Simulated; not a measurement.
**CH₈BGaGe: one molecule under many settings**

Aim: run CH₈BGaGe under a spread of inputs, and see what each costs and gives.

The runs use an electronic-structure code, Gaussian basis; the settings change from run to run.

## Step 1: The geometry

An earlier PBE0-D4 in a triple-zeta def2 set relaxation fixed the geometry.

SMILES `[BH2][GaH][GeH2][CH3]`, 12 atoms, charge 0, spin multiplicity 1.

Atoms are counted from 1 here; the program's logs count them from 0.

Bond lengths: B1–Ga2 2.059 Å, B1–H5 1.199 Å, B1–H6 1.199 Å, Ga2–Ge3 2.461 Å, Ga2–H7 1.578 Å, Ge3–C4 1.964 Å, Ge3–H8 1.547 Å, Ge3–H9 1.548 Å, C4–H10 1.091 Å, C4–H11 1.091 Å, C4–H12 1.091 Å. Angles: Ga2–B1–H5 122.0°, Ga2–B1–H6 121.9°, H5–B1–H6 116.0°, B1–Ga2–Ge3 121.3°, B1–Ga2–H7 123.0°, Ge3–Ga2–H7 115.7°, Ga2–Ge3–C4 114.1°, Ga2–Ge3–H8 110.5°, Ga2–Ge3–H9 108.9°, C4–Ge3–H8 108.7°, C4–Ge3–H9 108.5°, H8–Ge3–H9 105.6°, Ge3–C4–H10 110.4°, Ge3–C4–H11 110.2°, Ge3–C4–H12 110.1°, H10–C4–H11 108.8°, H10–C4–H12 108.9°, H11–C4–H12 108.5°.

## Step 2: HF/def2-mTZVPP

Options: the search for lower states set to off.

in.yaml reads:

```yaml
crystal:
  periodic: [false, false, false]
  atoms:
    - {symbol: B, position_ang: [-0.893483, 2.955488, 0.649904]}
    - {symbol: Ga, position_ang: [0.373846, 1.350295, 0.412806]}
    - {symbol: Ge, position_ang: [-0.446832, -0.813952, -0.422121]}
    - {symbol: C, position_ang: [0.874595, -2.263700, -0.329811]}
    - {symbol: H, position_ang: [-1.118719, 3.724721, -0.241297]}
    - {symbol: H, position_ang: [-1.488933, 3.147334, 1.672379]}
    - {symbol: H, position_ang: [1.917244, 1.418016, 0.736556]}
    - {symbol: H, position_ang: [-1.714392, -1.248585, 0.350638]}
    - {symbol: H, position_ang: [-0.892849, -0.647829, -1.895157]}
    - {symbol: H, position_ang: [0.454500, -3.186198, -0.732734]}
    - {symbol: H, position_ang: [1.173098, -2.436379, 0.704787]}
    - {symbol: H, position_ang: [1.761904, -1.999191, -0.905951]}
basis:
  gaussian: {orbitals: def2-mTZVPP}
hamiltonian: {xc: {name: HF}}
scf: {lower_state_search: off}
output: {forces: true}
```

Started as:

```console
$ dft run in.yaml --threads 2 --pin off --events-out ev --progress --plain --max-ram 32768MiB --backend cpu
```

The log of the run, shortened:

```text
Functional definition: HF
  name "HF"
  cite "Fock, Z. Phys. 61, 126 (1930) doi:10.1007/BF01340294"
  parent pbe
[...]
1417 factors; integrals over basis functions are off by at most 1.6e-3 eV
[...]
mean field -110636.02189550 eV, -4065.7988128707 hartree, gradient 3.0e-6 eV, S^2 0.000000; 0 other end points of the search recorded, 0 dependent functions left out
[...]
reference -110636.02189550 eV, -4065.7988128707 hartree; 41, 41 occupied and 109, 109 virtual orbitals, 1417 factors
Total energy: -110636.02189550 eV, -4065.7988128707 hartree
Atom 0 at    -0.893483     2.955488     0.649904 Å, force    -0.526845     0.692836     0.105460 eV/Å
Atom 1 at     0.373846     1.350295     0.412806 Å, force     0.491739    -0.279535     0.021976 eV/Å
Atom 2 at    -0.446832    -0.813952    -0.422121 Å, force    -0.396553    -0.163223    -0.190951 eV/Å
Atom 3 at     0.874595    -2.263700    -0.329811 Å, force     0.218354    -0.285022     0.005813 eV/Å
Atom 4 at    -1.118719     3.724721    -0.241297 Å, force     0.012855    -0.088212     0.163131 eV/Å
Atom 5 at    -1.488933     3.147334     1.672379 Å, force     0.078370     0.011710    -0.167952 eV/Å
Atom 6 at     1.917244     1.418016     0.736556 Å, force     0.102800     0.074892     0.041372 eV/Å
Atom 7 at    -1.714392    -1.248585     0.350638 Å, force     0.050585     0.001397    -0.037996 eV/Å
Atom 8 at    -0.892849    -0.647829    -1.895157 Å, force     0.014107    -0.029927     0.058062 eV/Å
Atom 9 at     0.454500    -3.186198    -0.732734 Å, force     0.162386     0.195561     0.111071 eV/Å
Atom 10 at     1.173098    -2.436379     0.704787 Å, force    -0.029613    -0.010390    -0.256352 eV/Å
Atom 11 at     1.761904    -1.999191    -0.905951 Å, force    -0.178185    -0.120087     0.146366 eV/Å
Dipole moment:     0.053768     0.069212     0.053800 e Å
Checks for a lower state left out: stability, starts, cluster_reference, orbital_swaps, neighbouring_geometries, increment
```

Wall time 2.9 s (2 threads of AMD EPYC 7R13, shared host).

Largest force 0.877 eV/Å, dipole 0.49 D.

## Step 3: r2SCAN/STO-3G

This run has D4 dispersion.

in.yaml: that of step 2 with these lines changed.

```diff
@@ -16,5 +16,4 @@
 basis:
-  gaussian: {orbitals: def2-mTZVPP}
-hamiltonian: {xc: {name: HF}}
-scf: {lower_state_search: off}
+  gaussian: {orbitals: STO-3G}
+hamiltonian: {xc: {name: r2SCAN}, dispersion: d4}
 output: {forces: true}
```

The command is unchanged.

The log of the run, shortened:

```text
Functional definition: r2SCAN
  name "r2SCAN"
  cite "Furness, Kaplan, Ning, Perdew & Sun, J. Phys. Chem. Lett. 11, 8208 (2020) doi:10.1021/acs.jpclett.0c02405"
  cite "Furness, Kaplan, Ning, Perdew & Sun, J. Phys. Chem. Lett. 11, 9248 (2020) doi:10.1021/acs.jpclett.0c03077"
  parent r2scan
[...]
602 factors; integrals over basis functions are off by at most 1.3e-4 eV
[...]
mean field -109454.55160733 eV, -4022.3805806096 hartree, gradient 4.7e-6 eV, S^2 0.000000; 4 other end points of the search recorded, 0 dependent functions left out
[...]
reference -109454.55161540 eV, -4022.3805809063 hartree; 41, 41 occupied and 13, 13 virtual orbitals, 602 factors
Total energy: -109454.60913010 eV, -4022.3826945324 hartree
Atom 0 at    -0.893483     2.955488     0.649904 Å, force     2.089462    -2.740393    -0.421402 eV/Å
[...]
Atom 2 at    -0.446832    -0.813952    -0.422121 Å, force    -0.244994     1.374773     0.149174 eV/Å
Atom 3 at     0.874595    -2.263700    -0.329811 Å, force    -1.287737     1.373842    -0.113032 eV/Å
Atom 4 at    -1.118719     3.724721    -0.241297 Å, force     0.221339    -0.501200     0.483899 eV/Å
Atom 5 at    -1.488933     3.147334     1.672379 Å, force     0.426739    -0.184026    -0.564896 eV/Å
Atom 6 at     1.917244     1.418016     0.736556 Å, force    -2.931097    -0.406220    -0.699506 eV/Å
Atom 7 at    -1.714392    -1.248585     0.350638 Å, force     1.853962     0.600500    -1.179020 eV/Å
Atom 8 at    -0.892849    -0.647829    -1.895157 Å, force     0.633194    -0.341083     2.187477 eV/Å
Atom 9 at     0.454500    -3.186198    -0.732734 Å, force     0.003962    -0.237628    -0.066393 eV/Å
Atom 10 at     1.173098    -2.436379     0.704787 Å, force     0.099795    -0.108604     0.155267 eV/Å
Atom 11 at     1.761904    -1.999191    -0.905951 Å, force     0.196077    -0.052400    -0.090755 eV/Å
Dipole moment:     0.105765    -0.346573    -0.083185 e Å
```

Run time: 5.5 s. Hardware: 2 threads of AMD EPYC 7R13, shared host.

Largest force 3.472 eV/Å, dipole 1.79 D.

## Step 4: B3LYP5/aug-cc-pVTZ

This run has density fitting with def2-universal-jkfit.

in.yaml: that of step 3 with these lines changed.

```diff
@@ -16,4 +16,3 @@
 basis:
-  gaussian: {orbitals: STO-3G}
-hamiltonian: {xc: {name: r2SCAN}, dispersion: d4}
-output: {forces: true}
+  gaussian: {orbitals: aug-cc-pVTZ, fitting: {mean_field: def2-universal-jkfit}}
+hamiltonian: {xc: {name: B3LYP5}}
```

Started as:

```console
$ dft run in.yaml --threads 2 --pin off --events-out ev --progress --plain --max-ram 32768MiB --backend cuda --devices 0, --max-vram 18GiB
```

The log of the run, shortened:

```text
Functional definition: B3LYP5
  name "B3LYP5"
  cite "Stephens, Devlin, Chabalowski & Frisch, J. Phys. Chem. 98, 11623 (1994) doi:10.1021/j100096a001"
  cite "Becke, Phys. Rev. A 38, 3098 (1988) doi:10.1103/PhysRevA.38.3098"
  cite "Lee, Yang & Parr, Phys. Rev. B 37, 785 (1988) doi:10.1103/PhysRevB.37.785"
  cite "Vosko, Wilk & Nusair, Can. J. Phys. 58, 1200 (1980) doi:10.1139/p80-159"
[...]
826 factors; integrals over basis functions are off by at most 1.1e0 eV
[...]
mean field -110736.01884719 eV, -4069.4736330649 hartree, gradient 4.1e-5 eV, S^2 0.000000; 0 other end points of the search recorded, 0 dependent functions left out
reference -110736.01923891 eV, -4069.4736474604 hartree; 41, 41 occupied and 353, 353 virtual orbitals, 826 factors
Total energy: -110736.01923891 eV, -4069.4736474604 hartree
```

Wall time 39 s (1 × H100 (card shared with other runs) with 2 threads of AMD EPYC 7R13, shared host); peak host memory 0.83 GiB.

## Step 5: wB97X/def2-TZVPD

Options: the search for lower states set to light.

in.yaml: that of step 4 with these lines changed.

```diff
@@ -16,3 +16,5 @@
 basis:
-  gaussian: {orbitals: aug-cc-pVTZ, fitting: {mean_field: def2-universal-jkfit}}
-hamiltonian: {xc: {name: B3LYP5}}
+  gaussian: {orbitals: def2-TZVPD}
+hamiltonian: {xc: {name: wB97X}}
+scf: {lower_state_search: light}
+output: {forces: true}
```

Started as:

```console
$ dft run in.yaml --threads 2 --pin off --events-out ev --progress --plain --max-ram 32768MiB --backend cpu
```

The log of the run, shortened:

```text
Functional definition: wB97X
  name "wB97X"
  cite "Chai & Head-Gordon, J. Chem. Phys. 128, 084106 (2008) doi:10.1063/1.2834918"
  cite "Becke, J. Chem. Phys. 107, 8554 (1997) doi:10.1063/1.475007"
[...]
  # The coefficients of nought are those of the uniform gas.
[...]
      + exact_x_lr(omega)
[...]
      + integral(e_c_pw_opposite_spin*poly(b97_u_opposite, 1, cos1, cos2, cos3, cos4))
1571 factors; their error is unknown
560 factors; integrals over basis functions are off by at most 9.5e-6 eV
[...]
mean field -110741.67009604 eV, -4069.6813126293 hartree, gradient 7.1e-5 eV, S^2 0.000000; 0 other end points of the search recorded, 0 dependent functions left out
[...]
reference -110741.67004293 eV, -4069.6813106776 hartree; 41, 41 occupied and 213, 213 virtual orbitals, 1571 factors
Total energy: -110741.67004293 eV, -4069.6813106776 hartree
[...]
Atom 2 at    -0.446832    -0.813952    -0.422121 Å, force    -0.004582     0.012708    -0.004713 eV/Å
Atom 3 at     0.874595    -2.263700    -0.329811 Å, force    -0.065953     0.048495    -0.008723 eV/Å
Atom 4 at    -1.118719     3.724721    -0.241297 Å, force     0.002179    -0.000495     0.023656 eV/Å
Atom 5 at    -1.488933     3.147334     1.672379 Å, force     0.010773     0.012196    -0.017196 eV/Å
Atom 6 at     1.917244     1.418016     0.736556 Å, force    -0.065527     0.030103    -0.004504 eV/Å
Atom 7 at    -1.714392    -1.248585     0.350638 Å, force     0.034163     0.003086    -0.023434 eV/Å
Atom 8 at    -0.892849    -0.647829    -1.895157 Å, force     0.011511    -0.016258     0.039589 eV/Å
Atom 9 at     0.454500    -3.186198    -0.732734 Å, force     0.033427     0.018420     0.016326 eV/Å
Atom 10 at     1.173098    -2.436379     0.704787 Å, force     0.006412    -0.011178    -0.027499 eV/Å
Atom 11 at     1.761904    -1.999191    -0.905951 Å, force    -0.009241    -0.022851     0.016768 eV/Å
Dipole moment:     0.061091     0.022371     0.042976 e Å
```

Run time: 24 s. Hardware: 2 threads of AMD EPYC 7R13, shared host; peak memory 1.2 GiB.

Largest force 0.178 eV/Å, dipole 0.37 D.

## Step 6: wB97X-V/def2-SVPD

in.yaml: that of step 5 with these lines changed.

```diff
@@ -16,5 +16,3 @@
 basis:
-  gaussian: {orbitals: def2-TZVPD}
-hamiltonian: {xc: {name: wB97X}}
-scf: {lower_state_search: light}
-output: {forces: true}
+  gaussian: {orbitals: def2-SVPD}
+hamiltonian: {xc: {name: wB97X-V}}
```

The command is unchanged.

The log of the run, shortened:

```text
Functional definition: wB97X-V
  name "wB97X-V"
  cite "Mardirossian & Head-Gordon, Phys. Chem. Chem. Phys. 16, 9904 (2014) doi:10.1039/C3CP54374A"
  cite "Becke, J. Chem. Phys. 107, 8554 (1997) doi:10.1063/1.475007"
  cite "Vydrov & Van Voorhis, J. Chem. Phys. 133, 244103 (2010) doi:10.1063/1.3521275"
[...]
      + integral(e_c_pw_opposite_spin*poly(b97_u_opposite, cos0, cos1)) + vv10(b, c)
1719 factors; their error is unknown
617 factors; integrals over basis functions are off by at most 6.5e-6 eV
[...]
mean field -110713.41507843 eV, -4068.6429598841 hartree, gradient 5.3e-5 eV, S^2 0.000000; 0 other end points of the search recorded, 0 dependent functions left out
reference -110713.41507566 eV, -4068.6429597824 hartree; 41, 41 occupied and 139, 139 virtual orbitals, 1719 factors
Total energy: -110713.41507566 eV, -4068.6429597824 hartree
```

Wall time 13 s (2 threads of AMD EPYC 7R13, shared host); peak memory 0.69 GiB.

[end of part 1 of 2]
